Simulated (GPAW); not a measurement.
# TaReSe4 (P-6m2) in GPAW: band structure with r2SCAN

Aim: the band structure of TaReSe4 with r2SCAN.

Everything below comes from runs of GPAW 26.7.0. Logs are shortened: lines on timing, memory, paths and dates and some standing lists are left out, and cuts for length are marked. The log counts tension as positive stress, the text compression.

**1. The structure**

It takes space group P-6m2 (No. 187, hexagonal). The conventional cell has a = 3.454 Å, b = 3.454 Å, c = 12.922 Å, α = 90.00°, β = 90.00°, γ = 120.00°. Re (site symmetry -6m2) is surrounded by 6 Se at 2.54 Å. Around Ta (site symmetry -6m2) lie 6 Se at 2.61 Å. Se (site symmetry 3m) is surrounded by 3 Ta at 2.61 Å. Se (site symmetry 3m) is surrounded by 3 Re at 2.54 Å.

The cell comes from a database or a generator and needn't be the stable form of this composition.

**2. Band structure, r2SCAN**

The input, run.py:

```python
from ase import Atoms
from ase.dft.bandgap import bandgap
from ase.io import write
from ase.units import GPa
from ase.parallel import parprint
from gpaw import GPAW, PW

atoms = Atoms(['Re', 'Ta', 'Se', 'Se', 'Se', 'Se'],
              cell=[[3.4539388218, 0.0, 0.0],
                    [-1.7269694109, 2.9911987628, 0.0],
                    [0.0, 0.0, 12.922012]],
              scaled_positions=[[0.3333333333, 0.6666666667, 0.5],
                                [0.0, 0.0, 0.0],
                                [0.3333333333, 0.6666666667, 0.869831],
                                [0.0, 0.0, 0.621768],
                                [0.0, 0.0, 0.378232],
                                [0.3333333333, 0.6666666667, 0.130169]],
              pbc=True)

calc = GPAW(mode=PW(600),
            xc='MGGA_X_R2SCAN+MGGA_C_R2SCAN',
            kpts={'size': (6, 6, 2), 'gamma': True},
            occupations={'name': 'fermi-dirac', 'width': 0.05},
            nbands=45,
            convergence={'density': 1e-05, 'energy': 1e-05},
            maxiter=150,
            txt='gpaw.txt')
atoms.calc = calc
energy = atoms.get_potential_energy()
forces = atoms.get_forces()
stress = atoms.get_stress()
calc.write('gs.gpw')
write('result.traj', atoms)
parprint(f'Energy: {energy:.6f} eV')
parprint('Forces (eV/A):')
parprint(forces.round(4))
parprint('Stress (GPa):', (stress / GPa).round(3))
parprint('Fermi level:', round(calc.get_fermi_level(), 4), 'eV')
parprint(f'Gap: {bandgap(calc)[0]:.4f} eV, direct: {bandgap(calc, direct=True)[0]:.4f} eV')

path = atoms.cell.bandpath('GMKGALHA,LM,KH', npoints=80, eps=1e-4)
bs_calc = calc.fixed_density(kpts=path, symmetry='off', nbands=71,
                             convergence={'bands': 'CBM+6.0', 'eigenstates': 1e-6}, txt='bands.txt')
bs = bs_calc.band_structure()
bs.write('bs.json')
parprint(f'Gap on the path: {bandgap(bs_calc)[0]:.4f} eV')
```

Potentials or basis: GPAW PAW data sets (gpaw-data 1.2.1), pw.

Launch:

```
> OMP_NUM_THREADS=1 mpirun -n 4 gpaw python run.py
```

gpaw.txt:

```text
__  _  _
 | _ |_)|_||  |
 |__||  | ||/\| - 26.7.0

Input parameters:
  mode=PW(ecut=600.0),
  convergence={'density': 1e-05, 'energy': 1e-05},
  kpts=MonkhorstPack(size=(6, 6, 2), gamma=True),
  maxiter=150,
  nbands=45,
  occupations=Occupations(name='fermi-dirac', width=0.05),
  xc=XC(name='MGGA_X_R2SCAN+MGGA_C_R2SCAN')

Diagonalizing LCAO Hamiltonian
Converting LCAO to pw mode

         Se

       Se
         Re

       Se

         Se

       Ta

Atoms  # Å, Bohr magnetons
|   | symbol |         x |        y |         z |    initial magnetic moments |
|---|--------|-----------|----------|-----------|-----------------------------|
| 0 |     Re | -0.000000 | 1.994133 |  6.461006 | ( 0.0000,  0.0000,  0.0000) |
| 1 |     Ta |  0.000000 | 0.000000 |  0.000000 | ( 0.0000,  0.0000,  0.0000) |
| 2 |     Se | -0.000000 | 1.994133 | 11.239967 | ( 0.0000,  0.0000,  0.0000) |
| 3 |     Se |  0.000000 | 0.000000 |  8.034494 | ( 0.0000,  0.0000,  0.0000) |
| 4 |     Se |  0.000000 | 0.000000 |  4.887518 | ( 0.0000,  0.0000,  0.0000) |
| 5 |     Se | -0.000000 | 1.994133 |  1.682045 | ( 0.0000,  0.0000,  0.0000) |

Unit cell  # Å
| periodic |         x |        y |         z |   lengths |     angles |
|----------|-----------|----------|-----------|-----------|------------|
|      yes |  3.453939 | 0.000000 |  0.000000 |  3.453939 |  90.000000 |
|      yes | -1.726969 | 2.991199 |  0.000000 |  3.453939 |  90.000000 |
|      yes |  0.000000 | 0.000000 | 12.922012 | 12.922012 | 120.000000 |

Number of symmetries: 12
Symmetry operations  # r_c * U_cc + t_c -> r_c
|    | kind |            matrix            |
|----|------|------------------------------|
|  0 |  σ   |  1, 1, 0,  0,-1, 0,  0, 0, 1 |
|  1 |  C2  |  1, 1, 0,  0,-1, 0,  0, 0,-1 |
|  2 |  E   |  1, 0, 0,  0, 1, 0,  0, 0, 1 |
|  3 |  σ   |  1, 0, 0,  0, 1, 0,  0, 0,-1 |
|  4 |  C3  |  0, 1, 0, -1,-1, 0,  0, 0, 1 |
|  5 |  S3  |  0, 1, 0, -1,-1, 0,  0, 0,-1 |
|  6 |  σ   |  0,-1, 0, -1, 0, 0,  0, 0, 1 |
|  7 |  C2  |  0,-1, 0, -1, 0, 0,  0, 0,-1 |
|  8 |  σ   | -1, 0, 0,  1, 1, 0,  0, 0, 1 |
|  9 |  C2  | -1, 0, 0,  1, 1, 0,  0, 0,-1 |
| 10 |  C3  | -1,-1, 0,  1, 0, 0,  0, 0, 1 |
| 11 |  S3  | -1,-1, 0,  1, 0, 0,  0, 0,-1 |

BZ-sampling:
  Number of BZ points: 72
  Number of IBZ points: 14

  Monkhorst-Pack size: [6, 6, 2]
  Monkhorst-Pack shift: [0.08333333333333333, 0.08333333333333333, 0.25]

K-points  # in reciprocal-cell coordinates
|     |                                coordinates |     weight |
|-----|--------------------------------------------|------------|
|   0 | (  0.00000000,   0.00000000,   0.00000000) | 0.01388889 |
|   1 | (  0.00000000,   0.00000000,   0.50000000) | 0.01388889 |
|   2 | (  0.16666667,   0.00000000,   0.00000000) | 0.08333333 |
|   3 | (  0.16666667,   0.00000000,   0.50000000) | 0.08333333 |
|   4 | (  0.33333333,  -0.16666667,   0.00000000) | 0.08333333 |
|   5 | (  0.33333333,  -0.16666667,   0.50000000) | 0.08333333 |
|   6 | (  0.33333333,   0.00000000,   0.00000000) | 0.08333333 |
|   7 | (  0.33333333,   0.00000000,   0.50000000) | 0.08333333 |
|   8 | (  0.33333333,   0.33333333,   0.00000000) | 0.02777778 |
|   9 | (  0.33333333,   0.33333333,   0.50000000) | 0.02777778 |
| ... |                                            |            |
|  13 | (  0.50000000,   0.50000000,   0.50000000) | 0.04166667 |

Plane wave coefficients: 4500
Cutoff: 600.0 eV

Spin-components: 1 (collinear spins)
Bands:           45
Projectors:      32
Spin-degeneracy: 2
Datatype:        complex128

Parallelization:
  kpt:    4
  domain: 1
  band:   1

Density:
  Valence electrons: 50.0
  Components: 1
  Grid points: [20 20 75]
  Charge: 0.0  # |e|

Potential:
  Grid points: [20 20 75]

species:
  Re:
    name:    Rhenium
    Z:       75.0
    valence: 13
    core:    62
    charge:  0.0  # [|e|]
    compensation charges:
      type: gauss
      rc: 0.42  # [Å]
      lmax: 2
    cutoffs:
      filter: 2.40  # [Å]
      core: 2.76  # [Å]
    projectors
    | kind |    occ | energy [eV] | rcut [Å] |
    |------|--------|-------------|----------|
    |   6s |  2.000 |      -5.924 |    1.376 |
    |   5p |  6.000 |     -47.045 |    1.376 |
    |   6p |  0.000 |      -1.325 |    1.376 |
    |   5d |  5.000 |      -5.383 |    1.307 |
    |    s |        |      21.287 |    1.376 |
    |    d |        |      21.828 |    1.307 |

    Using partial waves for Re as LCAO basis

  Ta:
    name:    Tantalum
    Z:       73.0
    valence: 13
    core:    60
    charge:  0.0  # [|e|]
    compensation charges:
      type: gauss
      rc: 0.42  # [Å]
      lmax: 2
    cutoffs:
      filter: 2.36  # [Å]
      core: 3.45  # [Å]
    projectors
    | kind |    occ | energy [eV] | rcut [Å] |
    |------|--------|-------------|----------|
    |   5s |  2.000 |     -72.790 |    1.365 |
    |   6s |  2.000 |      -5.429 |    1.365 |
    |   5p |  6.000 |     -39.427 |    1.349 |
    |   6p |  0.000 |      -1.396 |    1.349 |
    |   5d |  3.000 |      -3.603 |    1.307 |
    |    d |        |      23.609 |    1.307 |

    Using partial waves for Ta as LCAO basis

  Se:
    name:    Selenium
    Z:       34.0
    valence: 6
    core:    28
    charge:  0.0  # [|e|]
    compensation charges:
      type: gauss
      rc: 0.27  # [Å]
      lmax: 2
    cutoffs:
      filter: 1.77  # [Å]
      core: 2.67  # [Å]
    projectors
    | kind |    occ | energy [eV] | rcut [Å] |
    |------|--------|-------------|----------|
    |   4s |  2.000 |     -17.277 |    0.847 |
    |   4p |  4.000 |      -6.512 |    1.005 |
    |    s |        |       9.935 |    0.847 |
    |    p |        |      20.699 |    1.005 |
    |    d |        |       0.000 |    0.847 |

    Using partial waves for Se as LCAO basis

Reference energy: -1142274.125439  # eV

eigensolver:
  PPCG
  Converge bands: occupied
  niter=2

density mixing:
  MSR1-Mixer
  Pratt-step length: 0.05
  Maximum mixing coefficient: 0.75
  Old densities: 10
  SVD Regularization: 0.005
  Good broyden scale: 1.0
  Trust region scale: 1.0
  Backstep threshold: 4.0
  History deletion threshold: 6.0
  Fourier metric: weight=20.0, sigma=0.015

occupation numbers:
  Fermi-Dirac:
    width: 0.0500  # eV

poisson solver:
  ecut: 4800.0  # eV

xc functional:
  name: MGGA_X_R2SCAN+MGGA_C_R2SCAN with 2 nearest neighbor stencil

convergence criteria:
- Maximum integral of absolute [dens]ity change: 1e-05 electrons / valence electron
- Maximum [total energy] change in last 3 cyles: 1e-05 eV / valence electron
- Maximum integral of absolute [eigenst]ate change: 4e-08 eV^2 / valence electron
maximum number of iterations: 150

SCF iterations
|iter     | |      energy | eigst |  dens |
|---------|-|-------------|-------|-------|
|iter:   1| | -111.483522 | +0.32 |       |
|iter:   2| | -102.903301 | -1.21 | -1.19 |
|iter:   3| | -102.776052 | -2.29 | -1.17 |
|iter:   4| | -103.216462 | -2.07 | -1.26 |
|iter:   5| | -102.578738 | -2.39 | -1.23 |
|iter:   6| | -102.688830 | -2.54 | -1.52 |
|iter:   7| | -102.768084 | -2.82 | -1.74 |
|iter:   8| | -102.734833 | -3.47 | -1.83 |
|iter:   9| | -102.729980 | -3.48 | -2.15 |
|iter:  10| | -102.729260 | -4.47 | -2.59 |
|iter:  11| | -102.729398 | -4.91 | -2.82 |
|iter:  12| | -102.729724c| -5.96 | -3.25 |
|iter:  13| | -102.729652c| -6.31 | -3.72 |
|iter:  14| | -102.729692c| -7.30 | -4.09 |
|iter:  15| | -102.729688c| -8.04c| -4.66 |
|iter:  16| | -102.729688c| -8.12c| -5.24c|

Converged in 16 steps
Energy contributions relative to reference atoms: (reference = -1142274.125439)

Energy contributions:
  Kinetic:          43.347704
  Coulomb:         -44.145548
  Zero:             -0.567904
  External:          0.000000
  Xc:             -101.342497
  Entropy:          -0.042886
  Spinorbit:         0.000000
  ----------------------------
  Free energy:    -102.751131
  Extrapolated:   -102.729688

dipole moment: (-25.402367, -28.922030, -46.239805)  # |e|*Ang

Fermi level: 7.470
Eigenvalues  # (at kpt = [0.000, 0.000, 0.000])
| band index |      eig [eV] | occ [0-2] |
|------------|---------------|-----------|
|          0 |       -62.551 |     2.000 |
|        ... |               |           |
|         16 |         4.189 |     2.000 |
|         17 |         4.189 |     2.000 |
|         18 |         5.335 |     2.000 |
|         19 |         5.335 |     2.000 |
|         20 |         6.052 |     2.000 |
|         21 |         6.344 |     2.000 |
|         22 |         6.344 |     2.000 |
|         23 |         6.488 |     2.000 |
|         24 |         8.229 |     0.000 |
|         25 |         8.737 |     0.000 |
|         26 |         8.738 |     0.000 |
|         27 |         9.046 |     0.000 |
|         28 |         9.046 |     0.000 |
|         29 |        10.664 |     0.000 |
|         30 |        10.664 |     0.000 |
|         31 |        10.752 |     0.000 |
|        ... |               |           |
|         44 |        19.491 |     0.000 |

No gap
No difference between direct/indirect transitions

Forces  # eV/Ang
|        x |        y |        z |
|----------|----------|----------|
|  0.00000 |  0.00000 |  0.00000 |  # Re   0
| -0.00000 | -0.00000 |  0.00000 |  # Ta   1
|  0.00000 | -0.00000 |  0.40435 |  # Se   2
|  0.00000 |  0.00000 | -0.65552 |  # Se   3
|  0.00000 |  0.00000 |  0.65552 |  # Se   4
|  0.00000 | -0.00000 | -0.40435 |  # Se   5

Stress tensor  # eV/Ang^3
|        x |        y |        z |
|----------|----------|----------|
| 0.012143 | 0.000000 | 0.000000 |
| 0.000000 | 0.012143 | 0.000000 |
| 0.000000 | 0.000000 | 0.022852 |

# Writing to gs.gpw (mode='')
```

Wall time 2.2 min (4 MPI ranks of Intel Xeon 6975P-C (Granite Rapids), shared host); peak memory 0.56 GiB.

What came out:

| Item | Value |
| --- | --- |
| Free energy | -102.7511 eV |
| Pressure | -2.5 GPa |
| Largest force | 0.656 eV/Å |
| Band gap along the path | none (metal or under the smearing width) |

Forces in eV/Å, atoms in the order of the input:
```
Re   0.000  0.000  0.000
Ta   0.000  0.000  0.000
Se   0.000  0.000  0.404
Se   0.000  0.000 -0.656
Se   0.000  0.000  0.656
Se   0.000  0.000 -0.404
```

Stress tensor (GPa, compression positive):
```
-1.95  0.00  0.00
 0.00 -1.95  0.00
 0.00  0.00 -3.66
```

Levels at the corners of the path, in eV from the Fermi level:
```
point  band 22  band 23  band 24  band 25  band 26  band 27  band 28  band 29
    Γ    -1.13    -1.13    -0.98     0.76     1.27     1.27     1.58     1.58
    M    -2.29    -2.02    -1.23    -0.48    -0.02     0.23     2.41     2.81
    K    -2.80    -2.13    -1.79    -0.89     0.61     1.43     1.64     2.31
    Γ    -1.13    -1.13    -0.98     0.76     1.27     1.27     1.58     1.58
    A    -1.13    -1.13    -0.93     0.89     1.27     1.27     1.58     1.58
    L    -2.30    -2.03    -1.24    -0.46    -0.02     0.23     2.44     2.82
    H    -3.07    -2.22    -1.79    -0.89     0.58     1.46     1.79     2.31
    A    -1.13    -1.13    -0.93     0.89     1.27     1.27     1.58     1.58
    L    -2.30    -2.03    -1.24    -0.46    -0.02     0.23     2.44     2.82
    M    -2.29    -2.02    -1.23    -0.48    -0.02     0.23     2.41     2.81
    K    -2.80    -2.13    -1.79    -0.89     0.61     1.43     1.64     2.31
    H    -3.07    -2.22    -1.79    -0.89     0.58     1.46     1.79     2.31
```

Caveat: the PAW data sets were made with another functional, which shifts forces and pressure a little; spin-orbit coupling is left out, which moves the levels of the heavy elements.
